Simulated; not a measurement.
# CH₆NO₃Ta: single points with varied inputs

Aim: run CH₆NO₃Ta under a spread of inputs, and see what each costs and gives.

Program: an electronic-structure code, Gaussian basis. Level of theory: the settings change from run to run. These are calculated values, not measurements.

## Step 1: The molecule

The structure was relaxed beforehand with PBE0-D4 in a triple-zeta def2 set. Ta takes a core potential in def2 sets; no spin-orbit term is included.

SMILES `C[N]=[Ta]([OH])([OH])[OH]`, 12 atoms, charge 0, spin multiplicity 1.

Atoms are counted from 1 here; the program's logs count them from 0.

Bond lengths: C1–N2 1.417 Å, C1–H7 1.096 Å, C1–H8 1.096 Å, C1–H9 1.096 Å, N2–Ta3 1.768 Å, Ta3–O4 1.918 Å, Ta3–O5 1.918 Å, Ta3–O6 1.918 Å, O4–H10 0.956 Å, O5–H11 0.956 Å, O6–H12 0.956 Å. Angles: N2–C1–H7 111.4°, N2–C1–H8 111.4°, N2–C1–H9 111.4°, H7–C1–H8 107.5°, H7–C1–H9 107.5°, H8–C1–H9 107.5°, C1–N2–Ta3 180.0°, N2–Ta3–O4 109.2°, N2–Ta3–O5 109.2°, N2–Ta3–O6 109.2°, O4–Ta3–O5 109.7°, O4–Ta3–O6 109.7°, O5–Ta3–O6 109.7°, Ta3–O4–H10 130.1°, Ta3–O5–H11 130.0°, Ta3–O6–H12 130.0°.

As a file:

```xyz
12
charge 0, multiplicity 1
C    -0.32478   -1.96367    0.58153
N    -0.09779   -0.62201    0.18518
Ta    0.18511    1.05194   -0.30929
O     1.92905    1.19174   -1.09469
O    -1.14567    1.56425   -1.59159
O     0.07450    2.19139    1.22926
H     0.54267   -2.59789    0.36343
H    -1.18712   -2.39500    0.05943
H    -0.52231   -2.03533    1.65769
H     2.59627    0.52160   -1.23474
H    -1.87351    1.06311   -1.95626
H    -0.09943    1.97468    2.14396
```

## Step 2: B97M-V/def2-TZVP

Set apart from the defaults: coordinates scaled by 1.25, the search for lower states set to off.

Contents of in.yaml:

```yaml
crystal:
  periodic: [false, false, false]
  atoms:
    - {symbol: C, position_ang: [-0.405972, -2.454590, 0.726913]}
    - {symbol: N, position_ang: [-0.122234, -0.777512, 0.231476]}
    - {symbol: Ta, position_ang: [0.231390, 1.314928, -0.386616]}
    - {symbol: O, position_ang: [2.411317, 1.489671, -1.368366]}
    - {symbol: O, position_ang: [-1.432085, 1.955316, -1.989484]}
    - {symbol: O, position_ang: [0.093128, 2.739236, 1.536575]}
    - {symbol: H, position_ang: [0.678340, -3.247357, 0.454284]}
    - {symbol: H, position_ang: [-1.483902, -2.993751, 0.074285]}
    - {symbol: H, position_ang: [-0.652891, -2.544169, 2.072109]}
    - {symbol: H, position_ang: [3.245338, 0.651993, -1.543421]}
    - {symbol: H, position_ang: [-2.341889, 1.328887, -2.445325]}
    - {symbol: H, position_ang: [-0.124293, 2.468347, 2.679944]}
basis:
  gaussian: {orbitals: def2-TZVP}
hamiltonian: {xc: {name: B97M-V}}
scf: {lower_state_search: off}
output: {forces: true}
```

On the command line:

```bash
$ dft run in.yaml --threads 4 --pin off --events-out ev --progress --plain --max-ram 11315MiB
```

What it wrote, cut to the lines that bear on the results:

```text
Functional definition: B97M-V
  name "B97M-V"
  cite "Mardirossian & Head-Gordon, J. Chem. Phys. 142, 074111 (2015) doi:10.1063/1.4907719"
  cite "Becke, J. Chem. Phys. 107, 8554 (1997) doi:10.1063/1.475007"
  cite "Vydrov & Van Voorhis, J. Chem. Phys. 133, 244103 (2010) doi:10.1063/1.3521275"
  # Of w^i u^j: cxij and so on, Table III.
[...]
  gx(w, u) = cx00 + cx01*u + cx02*u^2 + (cx10 + cx11*u)*w
  gss(w, u) = css00 + css02*u^2 + css10*w + (css32*w^3 + css42*w^4)*u^2
  gos(w, u) = cos00 + cos01*u + cos03*u^3 + cos10*w + cos32*w^3*u^2
[...]
      + integral(e_c_pw_mod_opposite_spin*gos(b97_w_opposite, b97_u_opposite)) + vv10(b, c)
[...]
1389 factors; their error is unknown
[...]
mean field -10310.57919037 eV, -378.9067964845 hartree, gradient 1.9e-6 eV, S^2 0.000000; 0 other end points of the search recorded, 0 dependent functions left out
[...]
reference -10310.57927055 eV, -378.9067994312 hartree; 28, 28 occupied and 203, 203 virtual orbitals, 1389 factors
Total energy: -10310.57927055 eV, -378.9067994312 hartree
Atom 0 at    -0.405972    -2.454590     0.726913 Å, force    -0.098158    -0.577581     0.170669 eV/Å
Atom 1 at    -0.122234    -0.777512     0.231476 Å, force     0.503398     2.982082    -0.880835 eV/Å
Atom 2 at     0.231390     1.314928    -0.386616 Å, force    -0.773374    -4.572949     1.350991 eV/Å
Atom 3 at     2.411317     1.489671    -1.368366 Å, force    -0.026065    -3.622788     0.814428 eV/Å
Atom 4 at    -1.432085     1.955316    -1.989484 Å, force    -1.074507    -3.496083     0.649079 eV/Å
Atom 5 at     0.093128     2.739236     1.536575 Å, force    -0.656737    -3.282640     1.608689 eV/Å
Atom 6 at     0.678340    -3.247357     0.454284 Å, force    -3.436749     2.876212     0.782366 eV/Å
Atom 7 at    -1.483902    -2.993751     0.074285 Å, force     3.525678     2.059489     2.005914 eV/Å
Atom 8 at    -0.652891    -2.544169     2.072109 Å, force     0.849859     0.611780    -4.427083 eV/Å
Atom 9 at     3.245338     0.651993    -1.543421 Å, force    -4.413441     3.679332     1.093413 eV/Å
Atom 10 at    -2.341889     1.328887    -2.445325 Å, force     4.586730     2.589192     2.543413 eV/Å
Atom 11 at    -0.124293     2.468347     2.679944 Å, force     1.013365     0.753954    -5.711043 eV/Å
Dipole moment:    -0.143655    -0.849934     0.251051 e Å
Checks for a lower state left out: stability, starts, cluster_reference, orbital_swaps, neighbouring_geometries, increment
```

It took 7 s on 4 threads of Intel Xeon Platinum 8259CL at 2.50GHz, shared host.

Largest force 5.849 eV/Å, dipole 4.31 D.

## Step 3: B2GP-PLYP/def2-TZVP

Options: coordinates scaled by 1.05, a grid of angular degree 47, relativity set to none.

Contents of in.yaml:

```yaml
crystal:
  periodic: [false, false, false]
  atoms:
    - {symbol: C, position_ang: [-0.341017, -2.061855, 0.610607]}
    - {symbol: N, position_ang: [-0.102676, -0.653110, 0.194440]}
    - {symbol: Ta, position_ang: [0.194368, 1.104539, -0.324757]}
    - {symbol: O, position_ang: [2.025506, 1.251323, -1.149428]}
    - {symbol: O, position_ang: [-1.202951, 1.642465, -1.671167]}
    - {symbol: O, position_ang: [0.078227, 2.300958, 1.290723]}
    - {symbol: H, position_ang: [0.569806, -2.727780, 0.381598]}
    - {symbol: H, position_ang: [-1.246478, -2.514750, 0.062400]}
    - {symbol: H, position_ang: [-0.548428, -2.137102, 1.740572]}
    - {symbol: H, position_ang: [2.726084, 0.547674, -1.296473]}
    - {symbol: H, position_ang: [-1.967187, 1.116265, -2.054073]}
    - {symbol: H, position_ang: [-0.104406, 2.073412, 2.251153]}
basis:
  gaussian: {orbitals: def2-TZVP, final_grid: {core_spheres: 20, valence_spheres: 16, degree: 47}}
hamiltonian: {xc: {name: B2GP-PLYP}, pseudopotentials: {relativity: none}}
output: {forces: true}
```

Launched as before.

What it wrote, cut to the lines that bear on the results:

```text
Functional definition: B2GP-PLYP
  name "B2GP-PLYP"
  cite "Karton, Tarnopolsky, Lamère, Schatz & Martin, J. Phys. Chem. A 112, 12868 (2008) doi:10.1021/jp801805p"
  cite "Becke, Phys. Rev. A 38, 3098 (1988) doi:10.1103/PhysRevA.38.3098"
  cite "Lee, Yang & Parr, Phys. Rev. B 37, 785 (1988) doi:10.1103/PhysRevB.37.785"
[...]
1686 factors; integrals over basis functions are off by at most 1.4e-3 eV
[...]
mean field -10297.41463501 eV, -378.4230079983 hartree, gradient 9.9e-6 eV, S^2 0.000000; 0 other end points of the search recorded, 0 dependent functions left out
5 core orbitals not correlated: weight in the atoms' cores, before any rotation towards them, 1.000 or more for the frozen orbitals, at most 0.000 for the correlated occupied ones
reference -10297.41477992 eV, -378.4230133235 hartree; 23, 23 occupied and 203, 203 virtual orbitals, 1686 factors
[...]
Atom 2 at     0.194368     1.104539    -0.324757 Å, force    -0.233994    -1.383119     0.408764 eV/Å
Atom 3 at     2.025506     1.251323    -1.149428 Å, force    -0.410931    -1.438018     0.496534 eV/Å
Atom 4 at    -1.202951     1.642465    -1.671167 Å, force    -0.111130    -1.474362     0.546568 eV/Å
Atom 5 at     0.078227     2.300958     1.290723 Å, force    -0.229477    -1.535700     0.270620 eV/Å
Atom 6 at     0.569806    -2.727780     0.381598 Å, force    -1.324963     1.129080     0.296990 eV/Å
Atom 7 at    -1.246478    -2.514750     0.062400 Å, force     1.365296     0.813506     0.769907 eV/Å
Atom 8 at    -0.548428    -2.137102     1.740572 Å, force     0.331436     0.254130    -1.715844 eV/Å
Atom 9 at     2.726084     0.547674    -1.296473 Å, force    -1.572582     1.390156     0.372090 eV/Å
Atom 10 at    -1.967187     1.116265    -2.054073 Å, force     1.658232     0.998896     0.892323 eV/Å
Atom 11 at    -0.104406     2.073412     2.251153 Å, force     0.375530     0.340123    -2.070539 eV/Å
Dipole moment:    -0.111392    -0.659147     0.194691 e Å
```

It took 21 s on 4 threads of Intel Xeon Platinum 8259CL at 2.50GHz, shared host; peak memory 0.83 GiB.

Largest force 2.132 eV/Å, dipole 3.34 D.

## Step 4: CAM-B3LYP/def2-mTZVP

Options: D4 dispersion.

Contents of in.yaml:

```yaml
crystal:
  periodic: [false, false, false]
  atoms:
    - {symbol: C, position_ang: [-0.324778, -1.963672, 0.581530]}
    - {symbol: N, position_ang: [-0.097787, -0.622010, 0.185181]}
    - {symbol: Ta, position_ang: [0.185112, 1.051942, -0.309293]}
    - {symbol: O, position_ang: [1.929053, 1.191736, -1.094693]}
    - {symbol: O, position_ang: [-1.145668, 1.564252, -1.591587]}
    - {symbol: O, position_ang: [0.074502, 2.191388, 1.229260]}
    - {symbol: H, position_ang: [0.542672, -2.597886, 0.363427]}
    - {symbol: H, position_ang: [-1.187122, -2.395000, 0.059428]}
    - {symbol: H, position_ang: [-0.522313, -2.035335, 1.657687]}
    - {symbol: H, position_ang: [2.596271, 0.521595, -1.234737]}
    - {symbol: H, position_ang: [-1.873511, 1.063109, -1.956260]}
    - {symbol: H, position_ang: [-0.099434, 1.974678, 2.143955]}
basis:
  gaussian: {orbitals: def2-mTZVP}
hamiltonian: {xc: {name: CAM-B3LYP}, dispersion: d4}
output: {forces: true}
```

Launched as before.

What it wrote, cut to the lines that bear on the results:

```text
Functional definition: CAM-B3LYP
  name "CAM-B3LYP"
  cite "Yanai, Tew & Handy, Chem. Phys. Lett. 393, 51 (2004) doi:10.1016/j.cplett.2004.06.011"
  cite "Iikura, Tsuneda, Yanai & Hirao, J. Chem. Phys. 115, 3540 (2001) doi:10.1063/1.1383587"
  cite "Becke, Phys. Rev. A 38, 3098 (1988) doi:10.1103/PhysRevA.38.3098"
  cite "Lee, Yang & Parr, Phys. Rev. B 37, 785 (1988) doi:10.1103/PhysRevB.37.785"
  cite "Vosko, Wilk & Nusair, Can. J. Phys. 58, 1200 (1980) doi:10.1139/p80-159"
[...]
  # Exact exchange under (alpha + beta erf(omega r))/r, Becke's under what is left of 1/r.
[...]
1406 factors; their error is unknown
465 factors; integrals over basis functions are off by at most 1.5e-5 eV
[...]
mean field -10321.23452219 eV, -379.2983727064 hartree, gradient 5.7e-5 eV, S^2 0.000000; 0 other end points of the search recorded, 0 dependent functions left out
[...]
Atom 2 at     0.185112     1.051942    -0.309293 Å, force    -0.036598    -0.218859     0.064657 eV/Å
Atom 3 at     1.929053     1.191736    -1.094693 Å, force     0.070066     0.279166    -0.092308 eV/Å
Atom 4 at    -1.145668     1.564252    -1.591587 Å, force     0.029019     0.284143    -0.099040 eV/Å
Atom 5 at     0.074502     2.191388     1.229260 Å, force     0.045141     0.292534    -0.061446 eV/Å
Atom 6 at     0.542672    -2.597886     0.363427 Å, force    -0.070719     0.057238     0.016497 eV/Å
Atom 7 at    -1.187122    -2.395000     0.059428 Å, force     0.071979     0.040470     0.041679 eV/Å
Atom 8 at    -0.522313    -2.035335     1.657687 Å, force     0.017187     0.010795    -0.090226 eV/Å
Atom 9 at     2.596271     0.521595    -1.234737 Å, force     0.179903    -0.216839    -0.029691 eV/Å
Atom 10 at    -1.873511     1.063109    -1.956260 Å, force    -0.207173    -0.169749    -0.092199 eV/Å
Atom 11 at    -0.099434     1.974678     2.143955 Å, force    -0.053444    -0.090890     0.262936 eV/Å
Dipole moment:    -0.086759    -0.513378     0.151632 e Å
```

Wall time 3.8 s (4 threads of Intel Xeon Platinum 8259CL at 2.50GHz, shared host).

Largest force 0.359 eV/Å, dipole 2.60 D.

## Step 5: BHLYP/def2-TZVPD

This run has atoms shaken by 0.08 Å, D3(BJ) dispersion.

Contents of in.yaml:

```yaml
crystal:
  periodic: [false, false, false]
  atoms:
    - {symbol: C, position_ang: [-0.278756, -2.014576, 0.541032]}
    - {symbol: N, position_ang: [-0.066603, -0.789344, 0.186633]}
    - {symbol: Ta, position_ang: [-0.027003, 0.990436, -0.467427]}
    - {symbol: O, position_ang: [1.964791, 1.193582, -1.052404]}
    - {symbol: O, position_ang: [-1.069492, 1.535866, -1.587385]}
    - {symbol: O, position_ang: [0.070465, 2.103745, 1.078524]}
    - {symbol: H, position_ang: [0.480059, -2.558613, 0.306896]}
    - {symbol: H, position_ang: [-1.237406, -2.378975, 0.017932]}
    - {symbol: H, position_ang: [-0.618854, -1.966846, 1.686256]}
    - {symbol: H, position_ang: [2.448319, 0.379836, -1.093858]}
    - {symbol: H, position_ang: [-1.932707, 1.140969, -1.994984]}
    - {symbol: H, position_ang: [-0.266483, 1.913879, 2.162104]}
basis:
  gaussian: {orbitals: def2-TZVPD}
hamiltonian: {xc: {name: BHLYP}, dispersion: d3bj}
output: {forces: true}
```

Launched as before.

What it wrote, cut to the lines that bear on the results:

```text
Functional definition: BHLYP
  name "BHLYP"
  cite "Becke, J. Chem. Phys. 98, 1372 (1993) doi:10.1063/1.464304"
  cite "Becke, Phys. Rev. A 38, 3098 (1988) doi:10.1103/PhysRevA.38.3098"
  cite "Lee, Yang & Parr, Phys. Rev. B 37, 785 (1988) doi:10.1103/PhysRevB.37.785"
[...]
1822 factors; their error is unknown
[...]
mean field -10314.13154881 eV, -379.0373432493 hartree, gradient 6.2e-5 eV, S^2 0.000000; 0 other end points of the search recorded, 0 dependent functions left out
[...]
reference -10314.13177942 eV, -379.0373517241 hartree; 28, 28 occupied and 263, 263 virtual orbitals, 1822 factors
Total energy: -10314.49974427 eV, -379.0508741831 hartree
Atom 0 at    -0.278756    -2.014576     0.541032 Å, force    -8.347010    -0.657541     3.882107 eV/Å
Atom 1 at    -0.066603    -0.789344     0.186633 Å, force     0.336113     9.795253    -3.906966 eV/Å
Atom 2 at    -0.027003     0.990436    -0.467427 Å, force    15.612709    -8.641336    13.238520 eV/Å
Atom 3 at     1.964791     1.193582    -1.052404 Å, force    -2.745182    -0.012828     0.056844 eV/Å
Atom 4 at    -1.069492     1.535866    -1.587385 Å, force   -13.872480     3.051540   -12.162105 eV/Å
Atom 5 at     0.070465     2.103745     1.078524 Å, force    -2.536030    -0.401864     5.629756 eV/Å
Atom 6 at     0.480059    -2.558613     0.306896 Å, force     4.500954    -4.189647    -0.690117 eV/Å
Atom 7 at    -1.237406    -2.378975     0.017932 Å, force     1.335360    -0.374380     0.720205 eV/Å
Atom 8 at    -0.618854    -1.966846     1.686256 Å, force     1.157737    -1.091520    -1.971489 eV/Å
Atom 9 at     2.448319     0.379836    -1.093858 Å, force     0.108857    -0.118407     0.047160 eV/Å
Atom 10 at    -1.932707     1.140969    -1.994984 Å, force     2.629291     1.759304     0.833592 eV/Å
Atom 11 at    -0.266483     1.913879     2.162104 Å, force     1.819681     0.881426    -5.677508 eV/Å
Dipole moment:    -0.882814    -0.127992    -0.208654 e Å
```

Run time: 8.5 s. Hardware: 4 threads of Intel Xeon Platinum 8259CL at 2.50GHz, shared host; peak memory 1.1 GiB.

Largest force 22.219 eV/Å, dipole 4.40 D.

## Step 6: r2SCAN50/def2-TZVPP

Options: unrestricted orbitals.

Contents of in.yaml:

```yaml
crystal:
  periodic: [false, false, false]
  atoms:
    - {symbol: C, position_ang: [-0.324778, -1.963672, 0.581530]}
    - {symbol: N, position_ang: [-0.097787, -0.622010, 0.185181]}
    - {symbol: Ta, position_ang: [0.185112, 1.051942, -0.309293]}
    - {symbol: O, position_ang: [1.929053, 1.191736, -1.094693]}
    - {symbol: O, position_ang: [-1.145668, 1.564252, -1.591587]}
    - {symbol: O, position_ang: [0.074502, 2.191388, 1.229260]}
    - {symbol: H, position_ang: [0.542672, -2.597886, 0.363427]}
    - {symbol: H, position_ang: [-1.187122, -2.395000, 0.059428]}
    - {symbol: H, position_ang: [-0.522313, -2.035335, 1.657687]}
    - {symbol: H, position_ang: [2.596271, 0.521595, -1.234737]}
    - {symbol: H, position_ang: [-1.873511, 1.063109, -1.956260]}
    - {symbol: H, position_ang: [-0.099434, 1.974678, 2.143955]}
basis:
  gaussian: {orbitals: def2-TZVPP}
magnetization: {spin_polarized: true, initial_magnetization: 0}
hamiltonian: {xc: {name: r2SCAN50}}
output: {forces: true}
```

The command is unchanged.

What it wrote, cut to the lines that bear on the results:

```text
Functional definition: r2SCAN50
  name "r2SCAN50"
  cite "Bursch, Neugebauer, Ehlert & Grimme, J. Chem. Phys. 156, 134105 (2022) doi:10.1063/5.0086040"
  cite "Furness, Kaplan, Ning, Perdew & Sun, J. Phys. Chem. Lett. 11, 8208 (2020) doi:10.1021/acs.jpclett.0c02405"
  cite "Furness, Kaplan, Ning, Perdew & Sun, J. Phys. Chem. Lett. 11, 9248 (2020) doi:10.1021/acs.jpclett.0c03077"
  parent r2scan
[...]
1733 factors; their error is unknown
[...]
mean field -10318.07021335 eV, -379.1820865015 hartree, gradient 5.6e-5 eV, S^2 0.000000; 0 other end points of the search recorded, 0 dependent functions left out
[...]
reference -10318.07022281 eV, -379.1820868491 hartree; 28, 28 occupied and 267, 267 virtual orbitals, 1733 factors
Total energy: -10318.07022281 eV, -379.1820868491 hartree
Atom 0 at    -0.324778    -1.963672     0.581530 Å, force    -0.022357    -0.131832     0.038971 eV/Å
[...]
Atom 2 at     0.185112     1.051942    -0.309293 Å, force    -0.083639    -0.495092     0.146395 eV/Å
Atom 3 at     1.929053     1.191736    -1.094693 Å, force     0.038716    -0.506784     0.095542 eV/Å
Atom 4 at    -1.145668     1.564252    -1.591587 Å, force    -0.183661    -0.479845     0.060365 eV/Å
Atom 5 at     0.074502     2.191388     1.229260 Å, force    -0.095313    -0.434633     0.263783 eV/Å
Atom 6 at     0.542672    -2.597886     0.363427 Å, force    -0.275828     0.217097     0.065797 eV/Å
Atom 7 at    -1.187122    -2.395000     0.059428 Å, force     0.278796     0.151947     0.163443 eV/Å
Atom 8 at    -0.522313    -2.035335     1.657687 Å, force     0.065755     0.036618    -0.349080 eV/Å
Atom 9 at     2.596271     0.521595    -1.234737 Å, force    -0.497188     0.499410     0.104397 eV/Å
Atom 10 at    -1.873511     1.063109    -1.956260 Å, force     0.542380     0.373591     0.271572 eV/Å
Atom 11 at    -0.099434     1.974678     2.143955 Å, force     0.129668     0.161616    -0.681584 eV/Å
Dipole moment:    -0.080980    -0.479219     0.141539 e Å
```

Run time: 15 s. Hardware: 4 threads of Intel Xeon Platinum 8259CL at 2.50GHz, shared host; peak memory 1.2 GiB.

Largest force 0.712 eV/Å, dipole 2.43 D, ⟨S²⟩ 0.000.

## Step 7: r2SCANh/def2-TZVP

Set apart from the defaults: the search for lower states set to full.

in.yaml, as its differences from that of step 6:

```diff
@@ -16,5 +16,5 @@
 basis:
-  gaussian: {orbitals: def2-TZVPP}
-magnetization: {spin_polarized: true, initial_magnetization: 0}
-hamiltonian: {xc: {name: r2SCAN50}}
+  gaussian: {orbitals: def2-TZVP}
+hamiltonian: {xc: {name: r2SCANh}}
+scf: {lower_state_search: full}
 output: {forces: true}
```

The command is unchanged.

What it wrote, cut to the lines that bear on the results:

```text
Functional definition: r2SCANh
  name "r2SCANh"
  cite "Bursch, Neugebauer, Ehlert & Grimme, J. Chem. Phys. 156, 134105 (2022) doi:10.1063/5.0086040"
  cite "Furness, Kaplan, Ning, Perdew & Sun, J. Phys. Chem. Lett. 11, 8208 (2020) doi:10.1021/acs.jpclett.0c02405"
  cite "Furness, Kaplan, Ning, Perdew & Sun, J. Phys. Chem. Lett. 11, 9248 (2020) doi:10.1021/acs.jpclett.0c03077"
  parent r2scan
[...]
1389 factors; their error is unknown
[...]
mean field -10322.35272355 eV, -379.3394658485 hartree, gradient 2.8e-5 eV, S^2 0.000000; 2 other end points of the search recorded, 0 dependent functions left out
[...]
reference -10322.35273624 eV, -379.3394663150 hartree; 28, 28 occupied and 203, 203 virtual orbitals, 1389 factors
Total energy: -10322.35273624 eV, -379.3394663150 hartree
Atom 0 at    -0.324778    -1.963672     0.581530 Å, force    -0.022626    -0.133925     0.039559 eV/Å
[...]
Atom 2 at     0.185112     1.051942    -0.309293 Å, force     0.027108     0.160196    -0.047162 eV/Å
Atom 3 at     1.929053     1.191736    -1.094693 Å, force     0.064040     0.001842    -0.028146 eV/Å
Atom 4 at    -1.145668     1.564252    -1.591587 Å, force    -0.049931     0.015733    -0.046789 eV/Å
Atom 5 at     0.074502     2.191388     1.229260 Å, force    -0.004619     0.039047     0.058082 eV/Å
Atom 6 at     0.542672    -2.597886     0.363427 Å, force    -0.040274     0.027081     0.010568 eV/Å
Atom 7 at    -1.187122    -2.395000     0.059428 Å, force     0.039300     0.017685     0.024734 eV/Å
Atom 8 at    -0.522313    -2.035335     1.657687 Å, force     0.008842     0.001126    -0.048876 eV/Å
Atom 9 at     2.596271     0.521595    -1.234737 Å, force     0.004574     0.004704    -0.002986 eV/Å
Atom 10 at    -1.873511     1.063109    -1.956260 Å, force    -0.002201     0.005617    -0.004219 eV/Å
Atom 11 at    -0.099434     1.974678     2.143955 Å, force     0.000514     0.006955     0.002109 eV/Å
Dipole moment:    -0.083830    -0.496086     0.146521 e Å
```

It took 16 s on 4 threads of Intel Xeon Platinum 8259CL at 2.50GHz, shared host; peak memory 0.87 GiB.

Largest force 0.169 eV/Å, dipole 2.52 D.

(Continued in part 2 of 2.)
